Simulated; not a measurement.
# The series with 78 electrons, Pb⁴⁺ to Og⁴⁰⁺

One table from this session's results is given with a row withheld; the runs are named, their logs left out.

The numbers are computed with a radial shooting solver on a logarithmic mesh, Libxc functionals (scalar-relativistic Kohn-Sham, BLYP, spin-polarised, spherical densities, point nucleus), except any that are marked as measured or tabulated.

## What is computed

* electrons: 78
* ions: Pb⁴⁺, Po⁶⁺, Rn⁸⁺, Ra¹⁰⁺, Th¹²⁺, U¹⁴⁺, Pu¹⁶⁺, Cm¹⁸⁺, Cf²⁰⁺, Fm²²⁺, No²⁴⁺, Rf²⁶⁺, Sg²⁸⁺, Hs³⁰⁺, Ds³²⁺, Cn³⁴⁺, Fl³⁶⁺, Lv³⁸⁺, Og⁴⁰⁺
* configuration: [Xe] 4f14 5d10

Outer shells as boxes (Hund's rule):

[Xe] 4f14 5d10
```
[Xe] core
4f [↑↓][↑↓][↑↓][↑↓][↑↓][↑↓][↑↓]
5d [↑↓][↑↓][↑↓][↑↓][↑↓]
```

The first run:

Input:

```text
Z 82
configuration [Xe] 4f14 5d10 6s0 6p0
relativity scalar-relativistic
functional b88,lyp
spin polarised
nucleus point
c 137.035999084
```

Among the steps run: Pb⁴⁺.

One of the session's tables, all rows but one given; the rest of the session is left out.

It belongs to the step «Pb⁴⁺». Sizes of the orbitals, from the radial functions (bohr):

```
level     <r>  outermost maximum (interpolated)  90 % within  nodes
   4p  0.4100                             0.382        0.594      2
   4d  0.4310                             0.388        0.641      1
   5s       ?                                 ?            ?      ?
   4f  0.4538                             0.350        0.720      0
   5p  0.9741                             0.881         1.40      3
   5d   1.262                              1.07         1.89      2
   6s   2.033                              1.85         2.89      5
   6p   2.445                              2.23         3.47      4
```

**Question.** Estimate the row for 5s.

As computed: <r>: 0.8524; outermost maximum (interpolated): 0.788; 90 % within: 1.21; nodes: 4. In the column «<r>» it lies between 4f (0.4538) and 5p (0.9741).

Run times: 19 timed runs behind this took 0.4 to 0.43 s of wall time each (median 0.42 s), on one thread (processor not recorded).
